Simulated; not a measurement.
# AlFGeH5N: a spread of methods and bases

Aim: run AlFGeH5N under a spread of inputs, and see what each costs and gives.

Computed with an electronic-structure code, Gaussian basis. Level: the settings change from run to run.

## (1) The geometry

The structure was relaxed beforehand with PBE0-D4 in a triple-zeta def2 set.

9 atoms, charge 0, spin multiplicity 1.

Atoms are counted from 1 here; the program's logs count them from 0.

Bond lengths: N1–Al2 1.760 Å, N1–H5 1.008 Å, N1–H6 1.007 Å, Al2–Ge3 2.486 Å, Al2–H7 1.582 Å, Ge3–F4 1.765 Å, Ge3–H8 1.545 Å, Ge3–H9 1.545 Å. Angles: Al2–N1–H5 122.8°, Al2–N1–H6 126.5°, H5–N1–H6 110.6°, N1–Al2–Ge3 112.4°, N1–Al2–H7 121.0°, Ge3–Al2–H7 126.6°, Al2–Ge3–F4 103.7°, Al2–Ge3–H8 117.8°, Al2–Ge3–H9 117.8°, F4–Ge3–H8 104.3°, F4–Ge3–H9 104.4°, H8–Ge3–H9 107.0°.

## (2) B3LYP5/def2-TZVP

Set apart from the defaults: multiplicity 3, density fitting with cc-pVTZ-jkfit.

The input, in.yaml:

```yaml
crystal:
  periodic: [false, false, false]
  atoms:
    - {symbol: N, position_ang: [-0.588869, 1.184396, -1.381471]}
    - {symbol: Al, position_ang: [0.782177, 0.679504, -0.399457]}
    - {symbol: Ge, position_ang: [0.192071, -1.145409, 1.181912]}
    - {symbol: F, position_ang: [-1.517779, -1.441744, 0.860072]}
    - {symbol: H, position_ang: [-1.503651, 0.768200, -1.298095]}
    - {symbol: H, position_ang: [-0.588740, 1.903368, -2.086843]}
    - {symbol: H, position_ang: [2.200085, 1.362213, -0.566016]}
    - {symbol: H, position_ang: [0.248780, -0.834919, 2.694636]}
    - {symbol: H, position_ang: [0.864325, -2.521810, 0.978163]}
basis:
  gaussian: {orbitals: def2-TZVP, fitting: {mean_field: cc-pVTZ-jkfit}}
magnetization: {spin_polarized: true, initial_magnetization: 2}
hamiltonian: {xc: {name: B3LYP5}}
```

On the command line:

```bash
$ dft run in.yaml --threads 4 --pin off --events-out ev --progress --plain --max-ram 10444MiB
```

What it wrote:

```text
Functional definition: B3LYP5
  name "B3LYP5"
  cite "Stephens, Devlin, Chabalowski & Frisch, J. Phys. Chem. 98, 11623 (1994) doi:10.1021/j100096a001"
  cite "Becke, Phys. Rev. A 38, 3098 (1988) doi:10.1103/PhysRevA.38.3098"
  cite "Lee, Yang & Parr, Phys. Rev. B 37, 785 (1988) doi:10.1103/PhysRevB.37.785"
  cite "Vosko, Wilk & Nusair, Can. J. Phys. 58, 1200 (1980) doi:10.1139/p80-159"
  parameter a0 = 0.2
  parameter ax = 0.72
  parameter ac = 0.81
  exchange = (1 - a0 - ax)*slater_x + ax*b88_x + a0*exact_x
  correlation = (1 - ac)*vwn5_c + ac*lyp_c
636 factors; integrals over basis functions are off by at most 8.4e-1 eV
mean field evaluation 1: about -67387.0728 eV, gradient 5.6e1 eV
mean field evaluation 2: about -67326.1127 eV, gradient 1.1e2 eV
mean field evaluation 4: about -67393.5740 eV, gradient 2.8e1 eV
mean field evaluation 8: about -67398.1515 eV, gradient 1.2e0 eV
mean field evaluation 16: about -67398.2074 eV, gradient 7.8e-1 eV
mean field evaluation 32: about -67398.1034 eV, gradient 4.2e0 eV
mean field -67398.22203258 eV, -2476.8389755416 hartree, gradient 2.8e-5 eV, S^2 2.005095; 6 other end points of the search recorded, 0 dependent functions left out
reference -67398.22231589 eV, -2476.8389859532 hartree; 34, 32 occupied and 143, 145 virtual orbitals, 636 factors
Total energy: -67398.22231589 eV, -2476.8389859532 hartree
```

Run time: 10 s. Hardware: 4 threads, shared host; peak memory 0.54 GiB.

⟨S²⟩ 2.005.

## (3) wPBEh/def2-TZVP

This run has high accuracy.

Edit in.yaml of step 2 so:

```diff
@@ -13,4 +13,5 @@
 basis:
-  gaussian: {orbitals: def2-TZVP, fitting: {mean_field: cc-pVTZ-jkfit}}
-magnetization: {spin_polarized: true, initial_magnetization: 2}
-hamiltonian: {xc: {name: B3LYP5}}
+  gaussian: {orbitals: def2-TZVP}
+hamiltonian: {xc: {name: wPBEh}}
+accuracy: high
+output: {forces: true}
```

Same command.

What it wrote, shortened:

```text
Functional definition: wPBEh
  name "wPBEh"
  cite "Heyd, Scuseria & Ernzerhof, J. Chem. Phys. 118, 8207 (2003) doi:10.1063/1.1564060"
  cite "Krukau, Vydrov, Izmaylov & Scuseria, J. Chem. Phys. 125, 224106 (2006) doi:10.1063/1.2404663"
  cite "Heyd & Scuseria, J. Chem. Phys. 120, 7274 (2004) doi:10.1063/1.1668634"
  cite "Ernzerhof & Perdew, J. Chem. Phys. 109, 3313 (1998) doi:10.1063/1.476928"
  cite "Perdew, Burke & Ernzerhof, Phys. Rev. Lett. 77, 3865 (1996) doi:10.1103/PhysRevLett.77.3865"
  parent pbe
[...]
3111 factors; integrals over basis functions are off by at most 3.2e-8 eV
117 factors; integrals over basis functions are off by at most 1.4e-9 eV
[...]
mean field -67393.54639941 eV, -2476.6671491918 hartree, gradient 1.7e-8 eV, S^2 0.000000; 0 other end points of the search recorded, 0 dependent functions left out
[...]
reference -67393.54640369 eV, -2476.6671493490 hartree; 33, 33 occupied and 144, 144 virtual orbitals, 3111 factors
Total energy: -67393.54640369 eV, -2476.6671493490 hartree
Atom 0 at    -0.588869     1.184396    -1.381471 Å, force    -0.013530     0.011864    -0.016471 eV/Å
Atom 1 at     0.782177     0.679504    -0.399457 Å, force     0.012942     0.007495    -0.002718 eV/Å
Atom 2 at     0.192071    -1.145409     1.181912 Å, force     0.056498     0.006599     0.013809 eV/Å
Atom 3 at    -1.517779    -1.441744     0.860072 Å, force    -0.050583    -0.015155    -0.003108 eV/Å
Atom 4 at    -1.503651     0.768200    -1.298095 Å, force     0.006222     0.004643    -0.002483 eV/Å
Atom 5 at    -0.588740     1.903368    -2.086843 Å, force     0.000537    -0.003815     0.003896 eV/Å
Atom 6 at     2.200085     1.362213    -0.566016 Å, force    -0.006100    -0.002013    -0.000077 eV/Å
Atom 7 at     0.248780    -0.834919     2.694636 Å, force    -0.002959    -0.004730     0.003708 eV/Å
Atom 8 at     0.864325    -2.521810     0.978163 Å, force    -0.003027    -0.004888     0.003445 eV/Å
Dipole moment:     0.265596     0.313908    -0.212530 e Å
```

It took 8.5 s on 4 threads, shared host; peak memory 0.92 GiB.

Largest force 0.059 eV/Å, dipole 2.22 D.

## (4) r2SCAN50/def2-mTZVPP

Edit in.yaml of step 3 so:

```diff
@@ -13,5 +13,4 @@
 basis:
-  gaussian: {orbitals: def2-TZVP}
-hamiltonian: {xc: {name: wPBEh}}
-accuracy: high
+  gaussian: {orbitals: def2-mTZVPP}
+hamiltonian: {xc: {name: r2SCAN50}}
 output: {forces: true}
```

Same command.

What it wrote, shortened:

```text
Functional definition: r2SCAN50
  name "r2SCAN50"
  cite "Bursch, Neugebauer, Ehlert & Grimme, J. Chem. Phys. 156, 134105 (2022) doi:10.1063/5.0086040"
  cite "Furness, Kaplan, Ning, Perdew & Sun, J. Phys. Chem. Lett. 11, 8208 (2020) doi:10.1021/acs.jpclett.0c02405"
  cite "Furness, Kaplan, Ning, Perdew & Sun, J. Phys. Chem. Lett. 11, 9248 (2020) doi:10.1021/acs.jpclett.0c03077"
  parent r2scan
[...]
1201 factors; integrals over basis functions are off by at most 1.2e-3 eV
[...]
mean field -67401.92995913 eV, -2476.9752393288 hartree, gradient 7.1e-5 eV, S^2 0.000000; 0 other end points of the search recorded, 0 dependent functions left out
[...]
reference -67401.92996641 eV, -2476.9752395965 hartree; 33, 33 occupied and 98, 98 virtual orbitals, 1201 factors
Total energy: -67401.92996641 eV, -2476.9752395965 hartree
Atom 0 at    -0.588869     1.184396    -1.381471 Å, force    -0.160581     0.050763    -0.106890 eV/Å
Atom 1 at     0.782177     0.679504    -0.399457 Å, force    -0.087463     0.049294    -0.079407 eV/Å
Atom 2 at     0.192071    -1.145409     1.181912 Å, force    -0.241562    -0.194070     0.104167 eV/Å
Atom 3 at    -1.517779    -1.441744     0.860072 Å, force     0.450370     0.084915     0.078153 eV/Å
Atom 4 at    -1.503651     0.768200    -1.298095 Å, force     0.363635     0.180903    -0.048461 eV/Å
Atom 5 at    -0.588740     1.903368    -2.086843 Å, force    -0.015302    -0.302770     0.291581 eV/Å
Atom 6 at     2.200085     1.362213    -0.566016 Å, force    -0.151904    -0.083145     0.027774 eV/Å
Atom 7 at     0.248780    -0.834919     2.694636 Å, force    -0.017894    -0.059112    -0.302502 eV/Å
Atom 8 at     0.864325    -2.521810     0.978163 Å, force    -0.139299     0.273222     0.035582 eV/Å
Dipole moment:     0.348473     0.324024    -0.192840 e Å
```

Run time: 2.5 s. Hardware: 4 threads, shared host; peak memory 0.32 GiB.

Largest force 0.465 eV/Å, dipole 2.47 D.

## (5) wB97X-V/cc-pVTZ

This run has charge -1, multiplicity 2, coordinates scaled by 1.05.

The input, in.yaml:

```yaml
crystal:
  periodic: [false, false, false]
  atoms:
    - {symbol: N, position_ang: [-0.618312, 1.243616, -1.450544]}
    - {symbol: Al, position_ang: [0.821285, 0.713480, -0.419430]}
    - {symbol: Ge, position_ang: [0.201674, -1.202679, 1.241008]}
    - {symbol: F, position_ang: [-1.593668, -1.513831, 0.903075]}
    - {symbol: H, position_ang: [-1.578834, 0.806610, -1.362999]}
    - {symbol: H, position_ang: [-0.618177, 1.998536, -2.191185]}
    - {symbol: H, position_ang: [2.310090, 1.430323, -0.594317]}
    - {symbol: H, position_ang: [0.261220, -0.876665, 2.829368]}
    - {symbol: H, position_ang: [0.907541, -2.647901, 1.027071]}
basis:
  gaussian: {orbitals: cc-pVTZ}
total_charge: -1
magnetization: {spin_polarized: true, initial_magnetization: 1}
hamiltonian: {xc: {name: wB97X-V}}
output: {forces: true}
```

The command is unchanged.

What it wrote, shortened:

```text
Functional definition: wB97X-V
  name "wB97X-V"
  cite "Mardirossian & Head-Gordon, Phys. Chem. Chem. Phys. 16, 9904 (2014) doi:10.1039/C3CP54374A"
  cite "Becke, J. Chem. Phys. 107, 8554 (1997) doi:10.1063/1.475007"
  cite "Vydrov & Van Voorhis, J. Chem. Phys. 133, 244103 (2010) doi:10.1063/1.3521275"
[...]
      + integral(e_c_pw_opposite_spin*poly(b97_u_opposite, cos0, cos1)) + vv10(b, c)
1310 factors; their error is unknown
293 factors; integrals over basis functions are off by at most 1.0e-5 eV
[...]
mean field -67400.08228769 eV, -2476.9073386561 hartree, gradient 3.4e-5 eV, S^2 0.755394; 4 other end points of the search recorded, 0 dependent functions left out
[...]
reference -67400.08228671 eV, -2476.9073386201 hartree; 34, 33 occupied and 173, 174 virtual orbitals, 1310 factors
Total energy: -67400.08228671 eV, -2476.9073386201 hartree
Atom 0 at    -0.618312     1.243616    -1.450544 Å, force    -1.508057     0.541919    -1.065826 eV/Å
Atom 1 at     0.821285     0.713480    -0.419430 Å, force     0.081066    -0.385757     0.404616 eV/Å
Atom 2 at     0.201674    -1.202679     1.241008 Å, force    -0.258959     0.776108    -0.856003 eV/Å
Atom 3 at    -1.593668    -1.513831     0.903075 Å, force     1.232649    -0.014575     0.457703 eV/Å
Atom 4 at    -1.578834     0.806610    -1.362999 Å, force     1.848554     0.867172    -0.194680 eV/Å
Atom 5 at    -0.618177     1.998536    -2.191185 Å, force    -0.050506    -1.464801     1.419611 eV/Å
Atom 6 at     2.310090     1.430323    -0.594317 Å, force    -0.634320    -0.299935     0.068787 eV/Å
Atom 7 at     0.261220    -0.876665     2.829368 Å, force    -0.152406    -0.570546    -0.686402 eV/Å
Atom 8 at     0.907541    -2.647901     1.027071 Å, force    -0.558022     0.550415     0.452194 eV/Å
Dipole moment:    -0.336701    -0.424523     0.298033 e Å
```

It took 17 s on 4 threads, shared host; peak memory 0.98 GiB.

Largest force 2.051 eV/Å, ⟨S²⟩ 0.755.

## (6) rPW86-PBE/def2-TZVPP

This run has atoms shaken by 0.03 Å, D3(BJ) dispersion.

The input, in.yaml:

```yaml
crystal:
  periodic: [false, false, false]
  atoms:
    - {symbol: N, position_ang: [-0.611367, 1.160751, -1.385735]}
    - {symbol: Al, position_ang: [0.784867, 0.697362, -0.389644]}
    - {symbol: Ge, position_ang: [0.175577, -1.106501, 1.159493]}
    - {symbol: F, position_ang: [-1.575922, -1.464189, 0.885951]}
    - {symbol: H, position_ang: [-1.493653, 0.733053, -1.248873]}
    - {symbol: H, position_ang: [-0.574589, 1.921269, -2.046946]}
    - {symbol: H, position_ang: [2.210270, 1.409171, -0.567098]}
    - {symbol: H, position_ang: [0.246156, -0.822091, 2.705425]}
    - {symbol: H, position_ang: [0.858087, -2.571647, 0.976810]}
basis:
  gaussian: {orbitals: def2-TZVPP}
hamiltonian: {xc: {name: rPW86-PBE}, dispersion: d3bj}
```

Same command.

What it wrote:

```text
Functional definition: rPW86-PBE
  name "rPW86-PBE"
  cite "Murray, Lee & Langreth, J. Chem. Theory Comput. 5, 2754 (2009) doi:10.1021/ct900365q"
  cite "Perdew, Burke & Ernzerhof, Phys. Rev. Lett. 77, 3865 (1996) doi:10.1103/PhysRevLett.77.3865"
  parent pbe
  exchange = rpw86_x
  correlation = pbe_c
1233 factors; their error is unknown
mean field evaluation 1: about -67429.9088 eV, gradient 9.3e1 eV
mean field evaluation 2: about -67335.4832 eV, gradient 2.0e2 eV
mean field evaluation 4: about -67443.3399 eV, gradient 2.9e1 eV
mean field evaluation 8: about -67444.7967 eV, gradient 1.9e-1 eV
mean field evaluation 16: about -67444.7770 eV, gradient 4.2e-4 eV
mean field -67444.77701453 eV, -2478.5498395723 hartree, gradient 3.9e-5 eV, S^2 0.000000; 0 other end points of the search recorded, 0 dependent functions left out
reference -67444.77713450 eV, -2478.5498439808 hartree; 33, 33 occupied and 189, 189 virtual orbitals, 1233 factors
Total energy: -67444.93427981 eV, -2478.5556189648 hartree
```

Run time: 2.7 s. Hardware: 4 threads, shared host; peak memory 0.33 GiB.

(Part 1 of 2 ends here.)
